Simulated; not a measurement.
# RbScS2: response to strain, part 2 of 2

Aim: deform RbScS2 (equal xx and yy strain of -1 %) and compute stress, forces and field gradients with LAPW, PAW and all-electron datasets made for the crystal.

DFT PBEsol; a database cell (COD). «Crystal datasets» are all-electron PAW datasets made for this crystal. The steps go on from the part before.

### Step 5. All-electron PAW on datasets made for the crystal

input.yaml reads:

```yaml
crystal:
  lattice:
    - [1.8958003513, 1.0945408431, 7.552]
    - [-1.8958003513, 1.0945408431, 7.552]
    - [0.0, -2.1890816863, 7.552]
  atoms:
    - { symbol: Rb, position: [0.0, 0.0, 0.0] }
    - { symbol: Sc, position: [0.5, 0.5, 0.5] }
    - { symbol: S, position: [0.22811, 0.22811, 0.22811] }
    - { symbol: S, position: [0.77189, 0.77189, 0.77189] }
kpoints:
  mp_grid: { grid: [9, 9, 9] }
scf:
  occupations: { method: fermi_dirac, width: 0.01 }
hamiltonian:
  xc: pbesol
  pseudopotentials: { kind: all_electron, datasets: crystal }
output:
  forces: true
  stress: true
  eigenvalues: true
  efg: { contact_densities: true }
```

The run is started by

```console
dft run input.yaml --threads 1 --pin off --max-ram 4096MiB --backend cpu --events-out ev --progress --plain --runs-dir out
```

Output:

```text
basis.fft_grid_basis auto: the FFT boxes are laid along the combinations [[1, 0, -1], [0, 1, -1], [0, 0, 1]] of the cell's own vectors, 3.792, 3.792 and 7.863 Å long. The dense box has 20×20×40 points. Along the cell's own vectors, as sized, it would have 40×40×40, 4.00 times as many. Of the 12 symmetry operations that the crystal satisfies within crystal.symmetry.tolerance (time reversal apart; of a slab, those that keep its plane) the dense box along the cell's own vectors carries 12, and the one as laid loses 8 of those. basis.fft_grid_basis: typed keeps the cell's own vectors: state it where this run's energies or levels are differenced outside the engine with another run's, or held beside a run that keeps those vectors.
hamiltonian.pseudopotentials.datasets: crystal makes datasets for this crystal and solves the spheres of its atoms anew in each pass: cutoff 240.0 eV, the density's 960.0 eV; for an error of 0.50 meV an atom under PBE, 2.0 meV for the cell; an energy difference from a run of another recipe may be off by several times the error for the cell, under r2SCAN by more, where some 0.1 meV an atom stays at smaller errors; S in spheres of 1.238 Å, 6 of its electrons in bands; Sc in spheres of 1.349 Å, 11 of its electrons in bands; Rb in spheres of 1.376 Å, 9 of its electrons in bands
Rb: output.efg is read without spin–orbit coupling, which moves field gradients at and beside such atoms by some per cent and up to a factor of two; PAW files take it under magnetization.noncollinear and magnetization.spin_orbit
Engine: dft
Pseudopotentials: kind: all_electron
Pseudopotential: Rb, paw, valence charge 9, recommended cutoff 240 eV (normal), Koelling and Harmon's equation, gaussian nucleus
Pseudopotential: Sc, paw, valence charge 11, recommended cutoff 240 eV (normal), Koelling and Harmon's equation, gaussian nucleus
Pseudopotential: S, paw, valence charge 6, recommended cutoff 240 eV (normal), Koelling and Harmon's equation, gaussian nucleus
Functional definition: PBEsol
  exchange = pbesol_x
  correlation = pbesol_c
Crystal: 4 atoms, lattice volume = 94.024 Å³
Basis set: ecut = 240 eV, 805 PW (Γ), FFT grids on a1−a3, a2−a3, a3, exchange–correlation on 40×40×80 points (8 copies of the dense FFT grid, shifted against one another)
Bands: 20, of which v1, the nominal top of the filled ones, is band 16 counted from 1 (15 counted from 0)
Symmetry: 12 space group operations
Space group: R-3m (ITA 166), of the structure as read, at distance tolerance 4.5e-5 Å
k-points: 85 of 729
Non-local potential: Rb, projectors of the file, l = 0: 2, l = 1: 2, l = 2: 2
Non-local potential: Sc, projectors of the file, l = 0: 2, l = 1: 2, l = 2: 2
Non-local potential: S, projectors of the file, l = 0: 1, l = 1: 1, l = 2: 2
PAW form: soft (Blöchl's): semilocal exchange-correlation on the pseudo side does not see the compensation charge
PAW one-centre angular grid: Rb, 110 points (default); XC on its mesh's 1897 points in the sphere
PAW one-centre angular grid: Sc, 590 points (default); XC on its mesh's 1951 points in the sphere
PAW one-centre angular grid: S, 110 points (default); XC on its mesh's 1953 points in the sphere
Initial density: superposition of atomic densities (neutral atoms: chi_scale 0, normalization atom)
Initial wavefunctions: pseudopotential atomic-orbital guess
Functional: x = pbesol(κ = 0.804, μ = 0.12345679012345678), c = pbesol(β = 0.046)
iter 1 solved again at ethr=1.21e-2 eV; its pass at ethr=1.00e-1 eV (dr2=3.87e0 eV) is discarded
SCF iter   1: F=—  HF=-123542.618024 eV  |F-HF|=—  |Δ(HF+E_count)|=         —  Δρ=4.37e-2  dr2=3.79e0  ethr=1.21e-2  ⟨swp⟩=4.2  Hψ=8623  notcnv=0
preconditioner: auto → Resta (q_TF=auto, 2.280 Å⁻¹)  ε∞=4.4  [insulator: Δε(μ)=2.830 eV  Ē_g=9.690 eV  σ=0.010 eV  W_gap=1.00  n_scr=22 (ndim 8)  ℏωp=18.0 eV  f_vac=0.000  D(μ)=0.00/eV (n_scr^D=0)  ε∞_Penn≈4.4]
SCF iter   2: F=—  HF=-123541.688270 eV  |F-HF|=—  |Δ(HF+E_count)|=   9.30e-1  Δρ=1.65e-2  dr2=6.41e-1  ethr=1.18e-2  ⟨swp⟩=4.2  Hψ=4467  notcnv=0  defer=4
SCF iter   3: F=—  HF=-123541.544346 eV  |F-HF|=—  |Δ(HF+E_count)|=   1.44e-1  Δρ=7.71e-3  dr2=9.99e-2  ethr=2.00e-3  ⟨swp⟩=3.9  Hψ=4636  notcnv=0  defer=25
SCF iter   4: F=—  HF=-123541.529965 eV  |F-HF|=—  |Δ(HF+E_count)|=   1.44e-2  Δρ=2.92e-3  dr2=1.31e-2  ethr=3.12e-4  ⟨swp⟩=4.7  Hψ=4532  notcnv=0  defer=32
SCF iter   5: F=—  HF=-123541.531141 eV  |F-HF|=—  |Δ(HF+E_count)|=   1.18e-3  Δρ=9.25e-4  dr2=1.40e-3  ethr=4.10e-5  ⟨swp⟩=5.4  Hψ=4874  notcnv=0  defer=37
iter 6 solved again at ethr=3.19e-7 eV; its pass at ethr=4.36e-6 eV (dr2=1.02e-4 eV) is discarded
SCF iter   6: F=—  HF=-123541.531298 eV  |F-HF|=—  |Δ(HF+E_count)|=   1.57e-4  Δρ=2.71e-4  dr2=9.84e-5  ethr=3.19e-7  ⟨swp⟩=2.7  Hψ=7924  notcnv=0  defer=12
SCF iter   7: F=—  HF=-123541.531383 eV  |F-HF|=—  |Δ(HF+E_count)|=   8.50e-5  Δρ=5.25e-5  dr2=4.63e-6  ethr=3.08e-7  ⟨swp⟩=3.5  Hψ=3917  notcnv=0  defer=18
SCF iter   8: F=—  HF=-123541.531388 eV  |F-HF|=—  |Δ(HF+E_count)|=   5.33e-6  Δρ=2.20e-5  dr2=6.06e-7  ethr=1.45e-8  ⟨swp⟩=3.7  Hψ=4175  notcnv=0  defer=9
SCF iter   9: F=—  HF=-123541.531389 eV  |F-HF|=—  |Δ(HF+E_count)|=   2.35e-7  Δρ=5.55e-6  dr2=4.74e-8  ethr=1.89e-9  ⟨swp⟩=3.1  Hψ=3903  notcnv=0  defer=7
SCF iter  10: F=-123541.531406 eV  HF=-123541.531406 eV  |F-HF|=9.24e-8  |Δ(HF+E_count)|=   1.75e-5  Δρ=1.44e-5  dr2=3.57e-8  ethr=1.48e-10  ⟨swp⟩=4.6  Hψ=4787  notcnv=0  defer=5
SCF 1 converged in 10 iterations: F = -123541.531402 eV  dr2 = 3.57e-8
  Residual-converged pass: ⟨swp⟩=4.0  Hψ=3766  notcnv=0  max |occ|·‖R‖ = 6.6e-6 eV (tolerance 6.7e-6 eV)  dr2=3.60e-8  dr2_onsite=7.92e-8  max |Δocc| = 0.0e0
SCF converged after 10 iterations
Free energy (F): -123541.531402 eV
Harris-Foulkes:  -123541.531402 eV  (|F-HF|=9.24e-8)
Internal energy: -123541.531402 eV  (E = F + TS)
E sigma→0 (E₀):  -123541.531402 eV
Past the cutoff: the bands carry plane waves up to 1.75 times it, of which those up to 1.5 times it add -0.000260 eV an atom, each by itself; the spheres take 0.000095 eV an atom off the energy for waves past 1.75 times it
By the cutoff:   a pressure is off by up to 0.005 GPa (1.2 times the spheres' own share and the shells' term, over an atom's volume, and 0.004 GPa: a bound that held against runs at twice the plane waves)
Past the cutoffs: a stress includes 0.0008 GPa for waves and charges beyond them, in addition to the slope of what the spheres take
In the spheres:  the bands' charges fall short by 1.8e-7 e at most (sound up to 1e-3)
Fermi energy:    8.462534 eV
--- Per-component energies (eV) ---
  The terms above E_closure are by the made datasets' own strengths, without shells solved beside the bands.
--- Forces (eV/Å), atoms counted from 1 ---
  atom   1  Rb    -0.00000000     0.00000000     0.00000000
  atom   2  Sc    -0.00000000     0.00000000     0.00000000
  atom   3  S      0.00000000    -0.00000000     0.01700351
  atom   4  S      0.00000000     0.00000000    -0.01700351
  max |Σ_I F_I| component: 3.47e-18 eV/Å
--- Stress (GPa, compression-positive) ---
        0.276138       0.000000       0.000000
        0.000000       0.276138       0.000000
        0.000000       0.000000      -0.628291
  P = ⅓ Tr σ = -0.0253 GPa (-0.253 kbar)
--- PAW observables at the nuclei: V_zz in 10²¹ V/m², potentials from the cell's mean, atoms counted from 1 ---
  atom   1  Rb V_zz =    -8.792199   η = 0.0000   by run symmetry: allowed
            electrostatic potential = -5304.630843 V   contact ρ = 361414.479596 e/Å³
  atom   2  Sc V_zz =    +0.437381   η = 0.0000   by run symmetry: allowed
            electrostatic potential = -2365.355122 V   contact ρ = 48472.202826 e/Å³
  atom   3  S  V_zz =    -0.198528   η = 0.0000   by run symmetry: allowed
            electrostatic potential = -1632.565772 V   contact ρ = 19716.227662 e/Å³
  atom   4  S  V_zz =    -0.198528   η = 0.0000   by run symmetry: allowed
            electrostatic potential = -1632.565772 V   contact ρ = 19716.227662 e/Å³
--- Band table (eV; the first three rows and the last of 85) ---
  k-point 0: bands = ["-41.0618", "-19.7888", "-19.7216", "-19.7216", "-18.6690", "-4.3955", "-4.0746", "-2.4252", "-2.4252", "-2.0149", "4.1224", "5.8530", "5.8530", "7.2473", "7.6588", "7.6588", "10.0813", "10.0976"]
  k-point 1: bands = ["-41.0610", "-19.7865", "-19.7326", "-19.7240", "-18.6566", "-4.3277", "-4.0098", "-2.5330", "-2.4519", "-2.0603", "4.2836", "5.6365", "5.8854", "7.0065", "7.2736", "7.4471", "10.0672", "10.3287"]
  k-point 2: bands = ["-41.0591", "-19.7809", "-19.7604", "-19.7301", "-18.6251", "-4.1402", "-3.8693", "-2.7596", "-2.5186", "-2.1751", "4.6329", "5.2156", "5.9293", "5.9631", "7.0386", "7.1447", "9.9044", "10.7261"]
  k-point 84: bands = ["-41.0610", "-19.7867", "-19.7326", "-19.7240", "-18.6563", "-4.6087", "-3.4956", "-2.4982", "-2.4520", "-2.3846", "4.7270", "5.4300", "5.9103", "6.7449", "7.0529", "7.3910", "10.0457", "10.3303"]
```

Wall time 28 s (1 thread of Arm Neoverse V2, shared host); peak memory 0.81 GiB.

Read from it: pressure -0.03 GPa; gap on the k mesh 1.61 eV (an odd mesh misses the zone boundary); largest force 0.017 eV/Å; Vzz Rb1 -8.79 (η = 0.00), Sc2 0.44 (η = 0.00), S3 -0.20 (η = 0.00) (10²¹ V/m²).

### Step 6. Side by side

Stress (GPa, compression positive):

```tsv
method	xx	yy	zz	yz	xz	xy
LAPW	0.28	0.28	-0.63	0.00	0.00	0.00
PAW	0.27	0.27	-0.63	0.00	0.00	0.00
crystal datasets	0.28	0.28	-0.63	0.00	0.00	0.00
```

Forces (eV/Å):

```tsv
atom	LAPW x	LAPW y	LAPW z	PAW x	PAW y	PAW z	crystal datasets x	crystal datasets y	crystal datasets z
Rb1	0.000	0.000	0.000	0.000	0.000	0.000	0.000	0.000	0.000
Sc2	0.000	0.000	0.000	0.000	0.000	0.000	0.000	0.000	0.000
S3	0.000	0.000	0.017	0.000	0.000	0.016	0.000	0.000	0.017
S4	0.000	0.000	-0.017	0.000	0.000	-0.016	0.000	0.000	-0.017
```

| method | pressure (GPa) | gap on the k mesh (eV) | largest force (eV/Å) | Vzz Rb1 (10²¹ V/m²) | Vzz Sc2 (10²¹ V/m²) | Vzz S3 (10²¹ V/m²) | SCF cycles, by the record's count |
| --- | --- | --- | --- | --- | --- | --- | --- |
| LAPW | -0.03 | 1.61 | 0.017 | – | – | – | 10 |
| PAW | -0.03 | 1.61 | 0.016 | -8.91 | 0.41 | -0.20 | 7 |
| crystal datasets | -0.03 | 1.61 | 0.017 | -8.79 | 0.44 | -0.20 | 10 |

### Step 7. What came out

This closing draws on all 2 parts.

| quantity | value |
| --- | --- |
| pressure | LAPW -0.03, PAW -0.03, crystal datasets -0.03 GPa |
| largest shear or deviatoric stress (LAPW) | 0.60 GPa |

In words: The largest part of the stress beyond the pressure is 0.60 GPa in size, in the zz component; the atoms are carried along and not relaxed. No run of the undeformed cell stands beside it, so pressure and stress hold what the given cell had before the change, as far as its symmetry allows. PAW: stress within 0.01 GPa of LAPW. Crystal datasets: stress within 0.01 GPa of LAPW.
